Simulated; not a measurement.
# Al5Cl: from a guess to a relaxed structure

The task: take a trial cell of Al5Cl to zero force and stress.

Method: DFT PBE, scalar-relativistic, plane waves, PAW.

2 further runs of the same task are left out: 1 that didn't finish, 1 set aside as unsound or not needed.

## Step 1: The system as given

Symmetry: P6/mmm, No. 191, hexagonal system. Conventional cell: a = 5.274 Å, b = 5.274 Å, c = 4.080 Å, α = 90.00°, β = 90.00°, γ = 120.00°. Around Al (site symmetry -6m2) lie 9 Al at 2.55 to 3.04 Å and 3 Cl at 3.04 Å. Al (site symmetry mmm) has 8 Al at 2.55 to 2.64 Å and 4 Cl at 3.33 Å in its first shell of neighbours. Cl (site symmetry 6/mmm) has 18 Al at 3.04 to 3.33 Å in its first shell of neighbours.

Structure file:

```
Al Cl
1.0
     5.27371    0.00000    0.00000
    -2.63685    4.56716    0.00000
     0.00000    0.00000    4.07961
Al Cl
5 1
Direct
  0.66667 0.33333 0.00000
  0.50000 0.00000 0.50000
  0.50000 0.50000 0.50000
  0.00000 0.50000 0.50000
  0.33333 0.66667 0.00000
  0.00000 0.00000 0.00000
```

The cell is invented: species swapped into a database cell of RbAu5 (P6/mmm, No. 191), with Cl on the Rb sites and Al on the Au sites. Its size is a rough estimate.

## Step 2: Probe: one point on a coarse mesh

File input.yaml:

```yaml
crystal:
  lattice:
    - [5.27370633, 0.0, 0.0]
    - [-2.63685317, 4.56716365, 0.0]
    - [0.0, 0.0, 4.07960984]
  atoms:
    - { symbol: Al, position: [0.66666667, 0.33333333, 0.0] }
    - { symbol: Al, position: [0.5, 0.0, 0.5] }
    - { symbol: Al, position: [0.5, 0.5, 0.5] }
    - { symbol: Al, position: [0.0, 0.5, 0.5] }
    - { symbol: Al, position: [0.33333333, 0.66666667, 0.0] }
    - { symbol: Cl, position: [0.0, 0.0, 0.0] }
basis:
  ecutwfc: 420
kpoints:
  mp_grid: { grid: [6, 6, 4] }
hamiltonian:
  xc: pbe
scf:
  occupations: { method: gaussian, width: 0.1 }
  lower_state_search: "off"
output:
  forces: true
  stress: true
  eigenvalues: true
```

The run is started by

```
dft run input.yaml --threads 1 --pin off --max-ram 2560MiB --backend cpu --events-out ev --progress --plain --runs-dir out
```

What it wrote, cut to the lines that bear on the results:

```text
[...]
SCF converged after 7 iterations
Free energy (F): -3764.895914 eV
[...]
E sigma→0 (E₀):  -3764.880998 eV
Entropy (-TS):   -0.029832 eV (-4.972 meV/atom)
Fermi energy:    7.748158 eV
[...]
--- Forces (eV/Å), atoms counted from 1 ---
  atom   1  Al    -0.00000000     0.00000000     0.00000000
  atom   2  Al    -0.00000000     0.00000000     0.00000000
  atom   3  Al    -0.00000000     0.00000000    -0.00000000
  atom   4  Al     0.00000000     0.00000000     0.00000000
  atom   5  Al     0.00000000    -0.00000000    -0.00000000
  atom   6  Cl     0.00000000    -0.00000000     0.00000000
[...]
--- Stress (GPa, compression-positive) ---
       13.749683      -0.000000      -0.000000
        0.000000      13.749683      -0.000000
       -0.000000      -0.000000      28.456465
  P = ⅓ Tr σ = 18.6519 GPa (186.519 kbar)
--- Band table (eV; the first three rows and the last of 21) ---
  k-point 0: bands = ["-8.0645", "-2.3560", "1.8576", "2.4663", "2.4663", "3.4152", "3.5409", "3.5409", "6.1851", "6.6220", "8.4830", "8.4830", "9.0489", "10.7685", "10.7685", "11.2399", "12.5058"]
[...]
```

Run time: 4.7 s. Hardware: 1 thread of Intel Xeon at 2.50GHz (Skylake/Cascade Lake), shared host; peak memory 0.35 GiB.

From the probe: pressure 18.7 GPa, largest force 0.00 eV/Å, gap on this mesh none (metal). A cheap, loose relaxation comes first.

## Step 3: Rough relaxation on the coarse mesh

input.yaml, as its differences from that of step 2:

```diff
@@ -25 +25,6 @@
   eigenvalues: true
+relax:
+  adjacent_minimum: "off"
+  f_tol: 0.04
+  max_steps: 70
+  cell: { stress_tol: 0.4 }
```

The run is started by

```
dft run input.yaml --threads 1 --pin off --max-ram 2560MiB --backend cpu --events-out ev --progress --plain --runs-dir out
```

What it wrote:

```text
Warning: RAYON_NUM_THREADS=1 ignored (pool sized by the plan → 1); use --threads N
Engine: dft, x86_64-unknown-linux-gnu
Pseudopotentials: kind: paw
Pseudopotential: Al, paw, valence charge 3, recommended cutoff 420 eV (normal), Al.paw
Pseudopotential: Cl, paw, valence charge 7, recommended cutoff 420 eV (normal), Cl.paw
Functional definition: PBE
  parameter kappa = 0.804
  parameter beta = 0.06672455060314922
  exchange = pbe_x(kappa = kappa, mu = beta*pi^2/3)
  correlation = pbe_c(beta = beta)
Crystal: 6 atoms, lattice volume = 98.261 Å³
Basis set: ecut = 420 eV, 1903 PW (Γ), exchange–correlation on 72×72×60 points (8 copies of the dense FFT grid, shifted against one another)
Bands: 17, of which v1, the nominal top of the filled ones, is band 11 counted from 1 (10 counted from 0)
Symmetry: 24 space group operations
Space group: P6/mmm (ITA 191), of the structure as read, at distance tolerance 4.6e-5 Å
k-points: 21 of 144
Non-local potential: Al, projectors of the file, l = 0: 2, l = 1: 2, l = 2: 1
Non-local potential: Cl, projectors of the file, l = 0: 2, l = 1: 2, l = 2: 2
PAW form: soft (Blöchl's): semilocal exchange-correlation on the pseudo side does not see the compensation charge
PAW one-centre angular grid: Al, 110 points (default); XC on 64 Gauss nodes
PAW one-centre angular grid: Cl, 110 points (default); XC on 64 Gauss nodes
Initial density: superposition of atomic densities (neutral atoms: chi_scale 0, normalization atom), corrected by the library's trained network
Initial wavefunctions: pseudopotential atomic-orbital guess
Functional: x = pbe(κ = 0.804, μ = 0.2195149727645171), c = pbe(β = 0.06672455060314922)
SCF iter   1: F=—  HF=-3764.904838 eV  |F-HF|=—  |Δ(HF+E_count)|=         —  Δρ=4.35e-3  dr2=3.52e-2  ethr=1.77e-3  ⟨swp⟩=7.6  Hψ=2314  notcnv=0
preconditioner: auto → Kerker (q_TF=auto, 2.126 Å⁻¹)  [metal: Δε(μ)=0.008 eV  Ē_g=7.914 eV  σ=0.100 eV  W_gap=0.04  n_scr=20 (ndim 8)  ℏωp=17.6 eV  f_vac=0.000  D(μ)=5.79/eV (n_scr^D=58)]
SCF iter   2: F=—  HF=-3764.897014 eV  |F-HF|=—  |Δ(HF+E_count)|=   7.82e-3  Δρ=1.85e-3  dr2=5.66e-3  ethr=1.60e-4  ⟨swp⟩=1.1  Hψ=554  notcnv=0
SCF iter   3: F=—  HF=-3764.895972 eV  |F-HF|=—  |Δ(HF+E_count)|=   1.04e-3  Δρ=6.39e-4  dr2=4.51e-4  ethr=2.57e-5  ⟨swp⟩=2.3  Hψ=507  notcnv=0
SCF iter   4: F=—  HF=-3764.895931 eV  |F-HF|=—  |Δ(HF+E_count)|=   4.06e-5  Δρ=9.77e-5  dr2=1.72e-5  ethr=2.05e-6  ⟨swp⟩=2.2  Hψ=563  notcnv=0
SCF iter   5: F=—  HF=-3764.895914 eV  |F-HF|=—  |Δ(HF+E_count)|=   1.77e-5  Δρ=2.79e-5  dr2=1.78e-6  ethr=7.84e-8  ⟨swp⟩=2.6  Hψ=534  notcnv=0
SCF iter   6: F=—  HF=-3764.895914 eV  |F-HF|=—  |Δ(HF+E_count)|=   2.74e-7  Δρ=8.13e-6  dr2=1.26e-7  ethr=8.08e-9  ⟨swp⟩=2.7  Hψ=570  notcnv=0
SCF iter   7: F=-3764.895914 eV  HF=-3764.895914 eV  |F-HF|=1.09e-9  |Δ(HF+E_count)|=   1.30e-8  Δρ=1.49e-6  dr2=4.73e-9  ethr=4.55e-10  ⟨swp⟩=7.9  Hψ=1577  notcnv=0
SCF 1 converged in 7 iterations: F = -3764.895914 eV  dr2 = 4.73e-9
relax step   1: F+E_penalty+E_count = -3764.89591379 eV  Δ(F+E_penalty+E_count) = +0.000e0 eV  max|allowed force component| = 2.313e-17 eV/Å  Δτ_max = 0.0000 Å  P = +18.652 GPa  Ω = 98.261 Å³  (7 SCF iters, dr2 threshold 1.00e-7 eV, accepted)
Crystal: 6 atoms, lattice volume = 107.941 Å³
Basis set: ecut = 420 eV, 2097 PW (Γ), exchange–correlation on 72×72×60 points (8 copies of the dense FFT grid, shifted against one another)
Initial density: handed on by an earlier stage of this run
Initial wavefunctions: those handed on with the density
iter 1 solved again at ethr=1.61e-3 eV; its pass at ethr=3.10e-3 eV (dr2=3.54e-1 eV) is discarded
SCF iter   1: F=—  HF=-3765.910092 eV  |F-HF|=—  |Δ(HF+E_count)|=         —  Δρ=1.00e-2  dr2=3.62e-1  ethr=1.61e-3  ⟨swp⟩=1.0  Hψ=2530  notcnv=0
preconditioner: auto → Kerker (q_TF=auto, 2.093 Å⁻¹)  [metal: Δε(μ)=0.036 eV  Ē_g=7.720 eV  σ=0.100 eV  W_gap=0.20  n_scr=20 (ndim 8)  ℏωp=16.8 eV  f_vac=0.000  D(μ)=4.97/eV (n_scr^D=44)]
SCF iter   2: F=—  HF=-3765.827229 eV  |F-HF|=—  |Δ(HF+E_count)|=   8.29e-2  Δρ=4.78e-3  dr2=9.12e-2  ethr=1.61e-3  ⟨swp⟩=1.4  Hψ=380  notcnv=0
SCF iter   3: F=—  HF=-3765.798411 eV  |F-HF|=—  |Δ(HF+E_count)|=   2.88e-2  Δρ=1.64e-3  dr2=1.01e-2  ethr=4.15e-4  ⟨swp⟩=1.0  Hψ=518  notcnv=0
SCF iter   4: F=—  HF=-3765.795652 eV  |F-HF|=—  |Δ(HF+E_count)|=   2.76e-3  Δρ=5.41e-4  dr2=4.58e-4  ethr=4.57e-5  ⟨swp⟩=2.6  Hψ=561  notcnv=0
SCF iter   5: F=—  HF=-3765.795603 eV  |F-HF|=—  |Δ(HF+E_count)|=   4.96e-5  Δρ=1.36e-4  dr2=3.07e-5  ethr=2.08e-6  ⟨swp⟩=2.0  Hψ=537  notcnv=0
SCF iter   6: F=—  HF=-3765.795614 eV  |F-HF|=—  |Δ(HF+E_count)|=   1.10e-5  Δρ=2.90e-5  dr2=1.77e-6  ethr=1.40e-7  ⟨swp⟩=2.2  Hψ=491  notcnv=0
SCF iter   7: F=-3765.795615 eV  HF=-3765.795615 eV  |F-HF|=1.80e-8  |Δ(HF+E_count)|=   1.04e-6  Δρ=7.23e-6  dr2=1.05e-7  ethr=2.73e-9  ⟨swp⟩=8.7  Hψ=1809  notcnv=0
SCF 2 converged in 7 iterations: F = -3765.795615 eV  dr2 = 1.05e-7
relax step   2: F+E_penalty+E_count = -3765.79561474 eV  Δ(F+E_penalty+E_count) = -8.997e-1 eV  max|allowed force component| = 2.776e-17 eV/Å  Δτ_max = 0.0000 Å  P = +8.254 GPa  Ω = 107.941 Å³  energy of the carried Pulay correction = -2.463e-3 eV  (7 SCF iters, dr2 threshold 6.00e-7 eV, accepted)
Crystal: 6 atoms, lattice volume = 116.175 Å³
Basis set: ecut = 420 eV, 2289 PW (Γ), exchange–correlation on 72×72×60 points (8 copies of the dense FFT grid, shifted against one another)
iter 1 solved again at ethr=8.29e-4 eV; its pass at ethr=3.10e-3 eV (dr2=1.82e-1 eV) is discarded
SCF iter   1: F=—  HF=-3766.193432 eV  |F-HF|=—  |Δ(HF+E_count)|=         —  Δρ=7.04e-3  dr2=1.89e-1  ethr=8.29e-4  ⟨swp⟩=1.0  Hψ=2519  notcnv=0
preconditioner: auto → Kerker (q_TF=auto, 2.067 Å⁻¹)  [metal: Δε(μ)=0.019 eV  Ē_g=7.383 eV  σ=0.100 eV  W_gap=0.11  n_scr=20 (ndim 8)  ℏωp=16.2 eV  f_vac=0.000  D(μ)=4.50/eV (n_scr^D=26)]
SCF iter   2: F=—  HF=-3766.150821 eV  |F-HF|=—  |Δ(HF+E_count)|=   4.26e-2  Δρ=3.43e-3  dr2=4.79e-2  ethr=8.29e-4  ⟨swp⟩=1.1  Hψ=368  notcnv=0
SCF iter   3: F=—  HF=-3766.135723 eV  |F-HF|=—  |Δ(HF+E_count)|=   1.51e-2  Δρ=1.16e-3  dr2=5.75e-3  ethr=2.18e-4  ⟨swp⟩=1.4  Hψ=491  notcnv=0
SCF iter   4: F=—  HF=-3766.134096 eV  |F-HF|=—  |Δ(HF+E_count)|=   1.63e-3  Δρ=3.86e-4  dr2=2.70e-4  ethr=2.61e-5  ⟨swp⟩=2.4  Hψ=593  notcnv=0
SCF iter   5: F=—  HF=-3766.133853 eV  |F-HF|=—  |Δ(HF+E_count)|=   2.43e-4  Δρ=9.38e-5  dr2=1.54e-5  ethr=1.23e-6  ⟨swp⟩=2.0  Hψ=561  notcnv=0
SCF iter   6: F=—  HF=-3766.133863 eV  |F-HF|=—  |Δ(HF+E_count)|=   9.34e-6  Δρ=1.98e-5  dr2=9.51e-7  ethr=7.02e-8  ⟨swp⟩=2.3  Hψ=537  notcnv=0
SCF iter   7: F=-3766.133864 eV  HF=-3766.133864 eV  |F-HF|=4.05e-9  |Δ(HF+E_count)|=   7.57e-7  Δρ=4.52e-6  dr2=4.50e-8  ethr=2.73e-9  ⟨swp⟩=7.1  Hψ=1746  notcnv=0
SCF 3 converged in 7 iterations: F = -3766.133864 eV  dr2 = 4.50e-8
relax step   3: F+E_penalty+E_count = -3766.13386356 eV  Δ(F+E_penalty+E_count) = -3.382e-1 eV  max|allowed force component| = 5.782e-18 eV/Å  Δτ_max = 0.0000 Å  P = +2.329 GPa  Ω = 116.175 Å³  energy of the carried Pulay correction = -4.377e-3 eV  (7 SCF iters, dr2 threshold 6.00e-7 eV, accepted)
Crystal: 6 atoms, lattice volume = 120.415 Å³
Basis set: ecut = 420 eV, 2337 PW (Γ), exchange–correlation on 72×72×60 points (8 copies of the dense FFT grid, shifted against one another)
iter 1 solved again at ethr=2.87e-4 eV; its pass at ethr=3.10e-3 eV (dr2=6.32e-2 eV) is discarded
SCF iter   1: F=—  HF=-3766.197012 eV  |F-HF|=—  |Δ(HF+E_count)|=         —  Δρ=4.50e-3  dr2=6.94e-2  ethr=2.87e-4  ⟨swp⟩=1.0  Hψ=2559  notcnv=0
preconditioner: auto → Kerker (q_TF=auto, 2.055 Å⁻¹)  [metal: Δε(μ)=0.049 eV  Ē_g=7.194 eV  σ=0.100 eV  W_gap=0.27  n_scr=20 (ndim 8)  ℏωp=15.9 eV  f_vac=0.000  D(μ)=4.97/eV (n_scr^D=46)]
SCF iter   2: F=—  HF=-3766.182153 eV  |F-HF|=—  |Δ(HF+E_count)|=   1.49e-2  Δρ=2.32e-3  dr2=1.84e-2  ethr=2.87e-4  ⟨swp⟩=1.0  Hψ=357  notcnv=0
SCF iter   3: F=—  HF=-3766.176559 eV  |F-HF|=—  |Δ(HF+E_count)|=   5.59e-3  Δρ=6.28e-4  dr2=1.65e-3  ethr=8.35e-5  ⟨swp⟩=1.9  Hψ=500  notcnv=0
SCF iter   4: F=—  HF=-3766.176119 eV  |F-HF|=—  |Δ(HF+E_count)|=   4.40e-4  Δρ=2.28e-4  dr2=1.22e-4  ethr=7.50e-6  ⟨swp⟩=2.1  Hψ=565  notcnv=0
SCF iter   5: F=—  HF=-3766.175781 eV  |F-HF|=—  |Δ(HF+E_count)|=   3.38e-4  Δρ=6.14e-5  dr2=8.26e-6  ethr=5.55e-7  ⟨swp⟩=2.4  Hψ=573  notcnv=0
SCF iter   6: F=-3766.175787 eV  HF=-3766.175787 eV  |F-HF|=2.41e-7  |Δ(HF+E_count)|=   5.72e-6  Δρ=1.27e-5  dr2=4.41e-7  ethr=2.73e-9  ⟨swp⟩=4.6  Hψ=1914  notcnv=0
SCF 4 converged in 6 iterations: F = -3766.175787 eV  dr2 = 4.41e-7
relax step   4: F+E_penalty+E_count = -3766.17578713 eV  Δ(F+E_penalty+E_count) = -4.192e-2 eV  max|allowed force component| = 3.469e-18 eV/Å  Δτ_max = 0.0000 Å  P = -0.121 GPa  Ω = 120.415 Å³  energy of the carried Pulay correction = -5.288e-3 eV  (6 SCF iters, dr2 threshold 6.00e-7 eV, accepted)
Crystal: 6 atoms, lattice volume = 120.156 Å³
Basis set: ecut = 420 eV, 2325 PW (Γ), exchange–correlation on 72×72×60 points (8 copies of the dense FFT grid, shifted against one another)
iter 1 solved again at ethr=1.10e-5 eV; its pass at ethr=3.10e-3 eV (dr2=2.42e-3 eV) is discarded
SCF iter   1: F=—  HF=-3766.184996 eV  |F-HF|=—  |Δ(HF+E_count)|=         —  Δρ=9.71e-4  dr2=2.37e-3  ethr=1.10e-5  ⟨swp⟩=1.5  Hψ=2436  notcnv=0
preconditioner: auto → Kerker (q_TF=auto, 2.056 Å⁻¹)  [metal: Δε(μ)=0.038 eV  Ē_g=7.144 eV  σ=0.100 eV  W_gap=0.21  n_scr=20 (ndim 8)  ℏωp=15.9 eV  f_vac=0.000  D(μ)=4.60/eV (n_scr^D=26)]
SCF iter   2: F=—  HF=-3766.184534 eV  |F-HF|=—  |Δ(HF+E_count)|=   4.62e-4  Δρ=5.61e-4  dr2=7.40e-4  ethr=1.08e-5  ⟨swp⟩=1.0  Hψ=357  notcnv=0
SCF iter   3: F=—  HF=-3766.184336 eV  |F-HF|=—  |Δ(HF+E_count)|=   1.98e-4  Δρ=8.85e-5  dr2=1.87e-5  ethr=3.36e-6  ⟨swp⟩=2.1  Hψ=479  notcnv=0
SCF iter   4: F=—  HF=-3766.183978 eV  |F-HF|=—  |Δ(HF+E_count)|=   3.59e-4  Δρ=3.13e-5  dr2=2.42e-6  ethr=8.50e-8  ⟨swp⟩=2.3  Hψ=563  notcnv=0
SCF iter   5: F=-3766.183978 eV  HF=-3766.183978 eV  |F-HF|=3.81e-8  |Δ(HF+E_count)|=   1.07e-7  Δρ=1.00e-5  dr2=3.16e-7  ethr=2.73e-9  ⟨swp⟩=5.2  Hψ=1633  notcnv=0
SCF 5 converged in 5 iterations: F = -3766.183978 eV  dr2 = 3.16e-7
relax step   5: F+E_penalty+E_count = -3766.18397758 eV  Δ(F+E_penalty+E_count) = -8.190e-3 eV  max|allowed force component| = 5.782e-18 eV/Å  Δτ_max = 0.0000 Å  P = +0.033 GPa  Ω = 120.156 Å³  energy of the carried Pulay correction = -5.240e-3 eV  (5 SCF iters, dr2 threshold 6.00e-7 eV, accepted)
Basis set: ecut = 420 eV, 2325 PW (Γ), exchange–correlation on 80×80×64 points (8 copies of the dense FFT grid, shifted against one another)
Initial wavefunctions: pseudopotential atomic-orbital guess (no wavefunctions were taken with the density)
iter 1 solved again at ethr=2.38e-7 eV; its pass at ethr=3.10e-3 eV (dr2=5.24e-5 eV) is discarded
SCF iter   1: F=—  HF=-3766.203302 eV  |F-HF|=—  |Δ(HF+E_count)|=         —  Δρ=2.57e-4  dr2=9.44e-6  ethr=2.38e-7  ⟨swp⟩=3.1  Hψ=3112  notcnv=0
preconditioner: auto → Kerker (q_TF=auto, 2.056 Å⁻¹)  [metal: Δε(μ)=0.025 eV  Ē_g=7.142 eV  σ=0.100 eV  W_gap=0.14  n_scr=20 (ndim 8)  ℏωp=15.9 eV  f_vac=0.000  D(μ)=4.52/eV (n_scr^D=26)]
SCF iter   2: F=—  HF=-3766.203507 eV  |F-HF|=—  |Δ(HF+E_count)|=   2.04e-4  Δρ=1.36e-4  dr2=2.77e-6  ethr=4.29e-8  ⟨swp⟩=2.6  Hψ=587  notcnv=0
SCF iter   3: F=—  HF=-3766.203544 eV  |F-HF|=—  |Δ(HF+E_count)|=   3.76e-5  Δρ=5.08e-6  dr2=5.31e-8  ethr=1.26e-8  ⟨swp⟩=2.0  Hψ=572  notcnv=0
SCF iter   4: F=—  HF=-3766.203544 eV  |F-HF|=—  |Δ(HF+E_count)|=   2.54e-8  Δρ=2.30e-6  dr2=1.36e-8  ethr=2.41e-10  ⟨swp⟩=2.8  Hψ=563  notcnv=0
SCF iter   5: F=-3766.203544 eV  HF=-3766.203544 eV  |F-HF|=1.11e-10  |Δ(HF+E_count)|=   7.60e-9  Δρ=6.42e-7  dr2=1.01e-9  ethr=1.75e-11  ⟨swp⟩=5.5  Hψ=1491  notcnv=0
SCF 6 converged in 5 iterations: F = -3766.203544 eV  dr2 = 1.01e-9
relax step   6: F+E_penalty+E_count = -3766.20354412 eV  Δ(F+E_penalty+E_count) = -1.957e-2 eV  max|allowed force component| = 5.782e-18 eV/Å  Δτ_max = 0.0000 Å  P = +0.214 GPa  Ω = 120.156 Å³  stress off target by 2.99e-1 GPa  SCF on the basis re-selected at this cell (its energy is not comparable with the rows above)  (5 SCF iters)
basis re-selected at this cell: Δ(F+E_penalty+E_count) = -1.957e-2 eV, ΔP = +0.181 GPa vs the last step (what re-selecting the basis moved, of the pressure what is left beyond the Pulay correction that the steps carried, after the strain that the cell walked since its last selection, with what the two solves' SCF thresholds leave and, on support functions, any second-order correction that the steps lacked; it is no measure of the basis error at this ecutwfc). The dense FFT grid was sized anew with the basis: this SCF ran on 40×40×32 points, the steps before it on 36×36×30, so part of this shift can come from that change (see relax.cell in the input reference). This SCF's stress stands 2.99e-1 GPa from its target on what of the cell is left free (relax.cell.stress_tol is 4.00e-1 GPa) and its largest allowed force component is 5.78e-18 eV/Å (relax.f_tol is 4.00e-2 eV/Å): within both
SCF converged after 5 iterations
Free energy (F): -3766.203544 eV
Harris-Foulkes:  -3766.203544 eV  (|F-HF|=1.11e-10)
Internal energy: -3766.180937 eV  (E = F + TS)
E sigma→0 (E₀):  -3766.192240 eV
Entropy (-TS):   -0.022607 eV (-3.768 meV/atom)
Fermi energy:    5.686561 eV
--- Per-component energies (eV) ---
  E_band       = 20.469527
  E_kinetic    = 266.996784
  E_local      = -248.200230  (includes V_loc(G=0)·N_el)
  E_nonlocal   = 82.171672
  E_hartree    = 97.669179
  E_xc         = -301.498223
  E_vxc        = -261.053656  (∫ρ·V_xc dr)
  E_paw        = -2995.534008  (= ΣΔE_a)
  E_vpaw       = -14.783714  (= ΣTr[D̂ρ^β])
  E_aug_tail   = 0.000082  (compensation charges beyond the density's cutoff)
  E_ewald      = -667.786191
  E_smearing   = -0.022607  (= −TS)
  E_closure    = -0.000000  (closes the sum)
  Σ components = -3766.203544   (vs F -3766.203544, Δ=0.00e0)
--- Forces (eV/Å), atoms counted from 1 ---
  atom   1  Al    -0.00000000     0.00000000     0.00000000
  atom   2  Al    -0.00000000     0.00000000     0.00000000
  atom   3  Al     0.00000000    -0.00000000     0.00000000
  atom   4  Al    -0.00000000     0.00000000     0.00000000
  atom   5  Al     0.00000000     0.00000000    -0.00000000
  atom   6  Cl     0.00000000     0.00000000     0.00000000
  max |Σ_I F_I| component: 3.47e-18 eV/Å
--- Stress (GPa, compression-positive) ---
        0.298609       0.000000       0.000000
       -0.000000       0.298609       0.000000
        0.000000       0.000000       0.045270
  P = ⅓ Tr σ = 0.2142 GPa (2.142 kbar)
--- Band table (eV; the first three rows and the last of 21) ---
  k-point 0: bands = ["-9.3249", "-3.4120", "0.7546", "1.4430", "1.4430", "1.7044", "2.3176", "2.3176", "3.6000", "4.0948", "6.1795", "6.1795", "6.8562", "8.3190", "8.3190", "8.4332", "9.2529"]
  k-point 1: bands = ["-9.2975", "-3.1350", "0.1809", "1.1030", "1.5999", "1.5999", "2.7326", "2.7326", "3.0438", "4.8151", "5.6773", "5.6773", "5.9916", "5.9916", "6.6788", "10.0866", "10.4013"]
  k-point 2: bands = ["-9.2697", "-2.6794", "-0.9611", "1.6987", "1.7861", "1.7861", "2.7456", "3.4521", "3.9270", "3.9270", "4.0115", "4.0115", "5.1832", "5.1832", "9.8298", "10.2023", "10.2023"]
  k-point 20: bands = ["-9.2237", "-1.1098", "-1.1098", "-0.6311", "-0.6311", "0.8959", "3.2899", "3.2899", "3.8237", "4.2886", "5.9796", "5.9796", "8.5212", "8.5212", "9.2036", "10.6354", "11.1158"]
--- Relaxed structure (5 steps of the walk, 5 accepted, 1 SCFs on fresh bases) ---
  F+E_penalty+E_count = -3766.20354412 eV   max|allowed force component| = 5.782e-18 eV/Å   (the final SCF, on the basis selected at the relaxed cell)
  cell:  # Å, volume = 120.1564 Å³
    - [5.474241618111214, 2.99652154086028e-9, 1.1738919015364481e-33]
    - [-2.737120811650671, 4.740832306240082, -1.7306436860598152e-33]
    - [0.0, -1.135117471924896e-33, 4.629864615033783]
  atoms:
    - { symbol: Al, position: [0.6666666666666665, 0.3333333333333333, 1.0906762252847917e-34] }
    - { symbol: Al, position: [0.49999999999999994, -5.169878816484712e-26, 0.49999999999999994] }
    - { symbol: Al, position: [0.49999999999999994, 0.49999999999999994, 0.49999999999999994] }
    - { symbol: Al, position: [5.985855432748996e-35, 0.5, 0.49999999999999994] }
    - { symbol: Al, position: [0.3333333333333333, 0.6666666666666665, -1.0976427839283539e-34] }
    - { symbol: Cl, position: [-6.990256030099268e-35, -3.836213021716612e-35, -5.542512097304831e-35] }
```

It took 32 s on 1 thread of Intel Xeon at 2.50GHz (Skylake/Cascade Lake), shared host; peak memory 0.39 GiB.

Step by step:

| step | E - E(step 1) (eV/cell) | largest force component (eV/Å) | pressure (GPa) | volume (Å³) |
| --- | --- | --- | --- | --- |
| 1 | 0.0000 | 0.0000 | 18.65 | 98.26 |
| 2 | -0.8997 | 0.0000 | 8.25 | 107.94 |
| 3 | -1.2379 | 0.0000 | 2.33 | 116.17 |
| 4 | -1.2799 | 0.0000 | -0.12 | 120.42 |
| 5 | -1.2881 | 0.0000 | 0.03 | 120.16 |
| 6 | -1.3076 | 0.0000 | 0.21 | 120.16 |

Step 1 is the start. Step 6 repeats the geometry before it on a plane-wave basis chosen anew for that cell, so its energy need not be comparable with the rows above.

|  | before | after | change |
| --- | --- | --- | --- |
| a (Å) | 5.274 | 5.474 | +3.8 % |
| b (Å) | 5.274 | 5.474 | +3.8 % |
| c (Å) | 4.080 | 4.630 | +13.5 % |
| volume (Å³/atom) | 16.38 | 20.03 | +22.3 % |
| shortest distance (Å) | 2.545 | 2.737 | +7.5 % |
| space group (0.01 Å) | P6/mmm | P6/mmm | same |

The run keeps the 24 symmetry operations of the start, so it could not have lowered the symmetry.

(Continued in part 2 of 4.)
